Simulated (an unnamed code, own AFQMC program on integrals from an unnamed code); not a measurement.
# ZrB (quartet): AFQMC on the coupled-cluster ladder at distance Zr1–B2 = 3.280 Å, def2-SVP, part 2 of 2

unnamed code, Gaussian basis, and an in-house AFQMC program on its integrals; all values are calculated; def2-SVP, frozen cores. Earlier steps stand in the parts before.

### 10 Phaseless AFQMC, CISD trial on UHF

It reads the integrals that the CCSD(T) run on this determinant wrote.

Command:

```sh
afqmc ham --method phaseless --trial cisd --walkers 60 --populations 1 --least-time 40 --time-step 0.005 --steps-per-block 50 --equilibration-blocks 40 --max-blocks 300 --target-error 0.00064 --factor-cut 1e-05 --start spin_pure --seed 1011 --release-times 0.24,0.6,1.2,2,3,4.2 --release-step 0.04 --release-every 4 --taylor-order 6
```

Output:

```text
orbitals 40  electrons 5 2  factors 304 of 474
reference energy -70.93810297 Eh
CCSD correlation -0.10841572 Eh in 28 cycles, weight of the determinant in the CISD state 0.7443
energy of the start -71.035806 Eh
 block  time / (1/Eh)  mean weight  energy / Eh
     1     0.250  1.0011  -71.038235
     2     0.500  0.9999  -71.040010
     3     0.750  1.0000  -71.042267
     4     1.000  1.0010  -71.044064
     5     1.250  0.9996  -71.044412
     6     1.500  1.0004  -71.045483
     7     1.750  1.0002  -71.046197
     8     2.000  1.0012  -71.046177
     9     2.250  1.0011  -71.047167
    10     2.500  1.0005  -71.050800
    17     4.250  0.9994  -71.053431
    25     6.250  0.9994  -71.053935
    33     8.250  0.9982  -71.056813
    41    10.250  1.0002  -71.053188
    49    12.250  0.9978  -71.055613
    57    14.250  0.9998  -71.052011
    65    16.250  1.0061  -71.052277
    73    18.250  1.0008  -71.059331
    81    20.250  0.9996  -71.054814
    89    22.250  1.0006  -71.052274
    97    24.250  1.0019  -71.040430
   105    26.250  0.9992  -71.051066
   113    28.250  0.9996  -71.053009
   121    30.250  1.0000  -71.057635
   129    32.250  1.0002  -71.052701
   137    34.250  0.9982  -71.055241
   145    36.250  0.9983  -71.058426
   153    38.250  1.0015  -71.050734
   161    40.250  1.0022  -71.063545
   169    42.250  0.9984  -71.051908
   177    44.250  0.9990  -71.052563
   185    46.250  0.9995  -71.053047
   193    48.250  1.0006  -71.050771
   201    50.250  1.0011  -71.053391
   209    52.250  1.0009  -71.057098
   217    54.250  1.0003  -71.053894
   225    56.250  1.0003  -71.053830
   233    58.250  1.0007  -71.046907
   241    60.250  1.0005  -71.051791
   249    62.250  1.0014  -71.055095
   257    64.250  0.9991  -71.050659
   265    66.250  1.0004  -71.055807
   273    68.250  1.0016  -71.043368
   281    70.250  0.9999  -71.047673
   289    72.250  0.9974  -71.049142
   297    74.250  1.0023  -71.043962
   305    76.250  0.9969  -71.054543
   313    78.250  1.0001  -71.060303
   321    80.250  1.0016  -71.056830
   329    82.250  0.9981  -71.047679
   337    84.250  0.9908  -71.045561
blocks merged  error / Eh  count
     1  0.000294  300
     2  0.000384  150
     4  0.000485  75
     8  0.000591  37
    16  0.000764  18
    32  0.000928  9
released: time / (1/Eh)  energy / Eh  error  mean overlap
  0.24  -71.054308  0.000821  0.9956
  0.60  -71.054461  0.000747  1.0126
  1.20  -71.055377  0.000779  1.0153
  2.00  -71.056565  0.001052  1.0014
  3.00  -71.056523  0.001563  1.0324
  4.20  -71.058435  0.003383  0.9999
energy -71.053857 +/- 0.000764 Eh
```

Hardware: 1 thread of Arm Neoverse V2, shared host.

Energy -1933.4740 ± 0.0208 eV. The run doesn't count as converged. Caveats: constraint bias not in the error; error not settled; halves of the run differ. The error still grows with block length (0.0161 to 0.0253 eV), so the bar may be too small.

### 11 CCSD(T) on ROHF

in.yaml reads:

```yaml
crystal:
  periodic: [false, false, false]
  atoms:
    - {symbol: Zr, position_ang: [0.000000, 0.000000, 0.000000]}
    - {symbol: B, position_ang: [0.000000, 0.000000, 3.280000]}
basis:
  gaussian: {orbitals: def2-SVP}
magnetization: {spin_polarized: false, initial_magnetization: 3}
correlation: {method: ccsd_t, electrons: outside_noble_gas, hamiltonian_folder: ham}
```

Command:

```sh
dft run in.yaml --threads 1 --pin off --events-out ev --progress --plain --max-ram 1382MiB
```

Output, cut to the lines that bear on the results:

```text
Functional definition: HF
  name "HF"
  cite "Fock, Z. Phys. 61, 126 (1930) doi:10.1007/BF01340294"
  parent pbe
[...]
474 factors; integrals over basis functions are off by at most 3.7e-4 eV
[...]
mean field -1929.97620981 eV, -70.9253175258 hartree, gradient 1.7e-6 eV, S^2 3.750000; 83 other end points of the search recorded, 0 dependent functions left out
[...]
determinant -1929.97620981 eV, -70.9253175258 hartree, with singles and doubles -1933.17613598 eV, -71.0429126432 hartree
determinant -1929.97322609 eV, -70.9252078758 hartree, with singles and doubles -1933.16605491 eV, -71.0425421709 hartree
determinant -1929.96766790 eV, -70.9250036162 hartree, with singles and doubles -1933.19608877 eV, -71.0436458951 hartree
determinant -1929.96762048 eV, -70.9250018736 hartree, with singles and doubles -1933.19604706 eV, -71.0436443622 hartree
[...]
determinant -1928.80513390 eV, -70.8822812796 hartree, with singles and doubles -1933.01940288 eV, -71.0371528082 hartree
determinant -1929.96762048 eV, -70.9250018736 hartree, with singles and doubles -1933.19604673 eV, -71.0436443499 hartree
determinant -1929.96762048 eV, -70.9250018736 hartree, with singles and doubles -1933.21281063 eV, -71.0442604120 hartree
[...]
unrestricted determinant -1930.37185312 eV, -70.9398571491 hartree, S^2 4.6759
5 core orbitals not correlated: weight in the atoms' cores, before any rotation towards them, 1.000 or more for the frozen orbitals, at most 0.000 for the correlated occupied ones
reference -1929.96766790 eV, -70.9250036162 hartree; 5, 2 occupied and 35, 38 virtual orbitals, 474 factors
second order -2.22415793 eV of doubles, -0.06145726 eV of singles
cycle   1  -3.24534674 eV  change    1.2e-7 eV  update   4.1e-5
[...]
cycle   3  -3.24534912 eV  change   -7.4e-7 eV  update   6.0e-6
perturbative correction -0.16834398 eV, -0.0061865272 hartree
Total energy: -1933.38136100 eV, -71.0504545237 hartree
```

Run time: 61 s. Hardware: 1 thread of Arm Neoverse V2, shared host.

From the report: correlation -3.4137 eV; T1 0.058; largest double amplitude 0.14.

This run also writes the integrals to the folder ham.

### 12 CCSDT(Q) on ROHF

Edit in.yaml of step 11 so:

```diff
@@ -8,2 +8,2 @@
 magnetization: {spin_polarized: false, initial_magnetization: 3}
-correlation: {method: ccsd_t, electrons: outside_noble_gas, hamiltonian_folder: ham}
+correlation: {method: ccsdt_q, electrons: outside_noble_gas}
```

Same command.

Output, cut to the lines that bear on the results:

```text
Functional definition: HF
  name "HF"
  cite "Fock, Z. Phys. 61, 126 (1930) doi:10.1007/BF01340294"
  parent pbe
[...]
793 factors; integrals over basis functions are off by at most 1.6e-7 eV
[...]
mean field -1929.97623340 eV, -70.9253183925 hartree, gradient 3.7e-10 eV, S^2 3.750000; 54 other end points of the search recorded, 0 dependent functions left out
[...]
determinant -1929.97623340 eV, -70.9253183925 hartree, with singles and doubles -1933.17618427 eV, -71.0429144179 hartree
determinant -1929.97325034 eV, -70.9252087671 hartree, with singles and doubles -1933.16610334 eV, -71.0425439509 hartree
determinant -1929.96769283 eV, -70.9250045326 hartree, with singles and doubles -1933.19613432 eV, -71.0436475687 hartree
determinant -1929.96764542 eV, -70.9250027901 hartree, with singles and doubles -1933.19609230 eV, -71.0436460248 hartree
[...]
determinant -1928.86242480 eV, -70.8843866814 hartree, with singles and doubles -1933.10152964 eV, -71.0401709110 hartree
determinant -1929.96764542 eV, -70.9250027901 hartree, with singles and doubles -1933.19609351 eV, -71.0436460690 hartree
determinant -1929.96764542 eV, -70.9250027901 hartree, with singles and doubles -1933.21285702 eV, -71.0442621167 hartree
[...]
unrestricted determinant -1930.37186875 eV, -70.9398577234 hartree, S^2 4.6759
5 core orbitals not correlated: weight in the atoms' cores, before any rotation towards them, 1.000 or more for the frozen orbitals, at most 0.000 for the correlated occupied ones
reference -1929.96769283 eV, -70.9250045326 hartree; 5, 2 occupied and 35, 38 virtual orbitals, 793 factors
second order -2.22418984 eV of doubles, -0.06145782 eV of singles
cycle   1  -2.82258353 eV  change   -5.4e-1 eV  update   1.0e-1
[...]
cycle  73  -3.56270310 eV  change    5.4e-9 eV  update   2.6e-7
perturbative correction -0.03658848 eV, -0.0013446017 hartree
Total energy: -1933.56698441 eV, -71.0572760582 hartree
```

Run time: 85 s. Hardware: 1 thread of Arm Neoverse V2, shared host; peak memory 0.28 GiB.

From the report: correlation -3.5993 eV; T1 0.112; largest double amplitude 0.29.

### 13 Phaseless AFQMC, CISD trial on ROHF

It reads the integrals that the CCSD(T) run on this determinant wrote.

Command:

```sh
afqmc ham --method phaseless --trial cisd --walkers 60 --populations 1 --least-time 40 --time-step 0.005 --steps-per-block 50 --equilibration-blocks 40 --max-blocks 300 --target-error 0.00064 --factor-cut 1e-05 --start spin_pure --seed 1011 --release-times 0.24,0.6,1.2,2,3,4.2 --release-step 0.04 --release-every 4 --taylor-order 6
```

Output:

```text
orbitals 40  electrons 5 2  factors 304 of 474
reference energy -70.92500362 Eh
CCSD correlation -0.11926443 Eh in 26 cycles, weight of the determinant in the CISD state 0.7966
energy of the start -71.044267 Eh
 block  time / (1/Eh)  mean weight  energy / Eh
     1     0.250  1.0014  -71.043439
     2     0.500  0.9997  -71.043404
     3     0.750  1.0000  -71.043829
     4     1.000  1.0001  -71.044603
     5     1.250  0.9998  -71.044882
     6     1.500  1.0004  -71.046193
     7     1.750  0.9997  -71.046828
     8     2.000  1.0008  -71.047315
     9     2.250  1.0003  -71.046869
    10     2.500  1.0007  -71.046418
    11     2.750  0.9998  -71.046262
    16     4.000  1.0000  -71.049264
    21     5.250  0.9992  -71.050916
    26     6.500  1.0006  -71.051821
    31     7.750  0.9990  -71.052691
    36     9.000  1.0003  -71.048649
    41    10.250  1.0002  -71.053861
    46    11.500  1.0002  -71.043981
    51    12.750  1.0020  -71.051429
    56    14.000  1.0017  -71.051536
    61    15.250  0.9989  -71.045984
    66    16.500  0.9999  -71.048747
    71    17.750  1.0004  -71.053320
    76    19.000  1.0023  -71.048712
    81    20.250  1.0003  -71.048077
    86    21.500  1.0024  -71.050851
    91    22.750  0.9988  -71.048960
    96    24.000  0.9999  -71.049571
   101    25.250  0.9991  -71.048277
   106    26.500  1.0005  -71.054035
   111    27.750  0.9989  -71.056625
   116    29.000  1.0001  -71.053453
   121    30.250  1.0009  -71.051236
   126    31.500  1.0022  -71.058021
   131    32.750  1.0006  -71.051634
   136    34.000  1.0017  -71.054553
   141    35.250  0.9997  -71.063367
   146    36.500  1.0004  -71.047907
   151    37.750  1.0005  -71.044946
   156    39.000  1.0004  -71.053045
   161    40.250  1.0006  -71.048041
   166    41.500  1.0003  -71.050125
   171    42.750  0.9998  -71.047634
   176    44.000  0.9998  -71.054756
   181    45.250  1.0005  -71.045963
   186    46.500  1.0011  -71.052779
   191    47.750  1.0012  -71.045214
   196    49.000  1.0000  -71.053132
blocks merged  error / Eh  count
     1  0.000308  160
     2  0.000354  80
     4  0.000439  40
     8  0.000505  20
    16  0.000532  10
released: time / (1/Eh)  energy / Eh  error  mean overlap
  0.24  -71.051580  0.000628  1.0089
  0.60  -71.051988  0.000834  1.0288
  1.20  -71.052934  0.001097  1.0114
  2.00  -71.054667  0.001299  0.9731
  3.00  -71.052478  0.001638  1.0068
  4.20  -71.054519  0.001929  0.9962
energy -71.050854 +/- 0.000505 Eh
```

Hardware: 1 thread of Arm Neoverse V2, shared host.

Energy -1933.3922 ± 0.0137 eV. Caveats: constraint bias not in the error.

### 14 All levels side by side

On the ROHF determinant, counted from CCSDT(Q) (a yardstick, not exact):

```tsv
level	energy (eV)	from CCSDT(Q) (kcal/mol)	statistical error (kcal/mol)
HF	-1929.9677	+83.00	
MP2	-1932.2533	+30.29	
CCSD	-1933.2130	+8.16	
CCSD(T)	-1933.3814	+4.28	
CCSDT(Q)	-1933.5670	0.00	
Phaseless AFQMC, CISD trial, step 0.005, 60 walkers	-1933.3922	+4.03	0.32
```

The functionals' totals stand on their own zeros and serve differences with other points: PBE -1946.118 eV; r2SCAN -1947.039 eV; PBE0 -1945.447 eV; B3LYP -1947.425 eV; wB97M-V -1944.052 eV; B2PLYP -1941.487 eV.

### 15 Results

This closing draws on all 2 parts.

| quantity | value |
| --- | --- |
| CCSD(T) on ROHF from CCSDT(Q) | +4.28 kcal/mol |
| Phaseless AFQMC, CISD trial on ROHF from CCSDT(Q) | +4.03 ± 0.32 kcal/mol |

What this shows: On ROHF the phaseless walk with the CISD trial lies +4.03 kcal/mol from CCSDT(Q), 13 times its error bar. Error bars are statistical and leave out the constraint, the time step and what remains of the start. Zr carries a core potential, and spin-orbit coupling is left out.
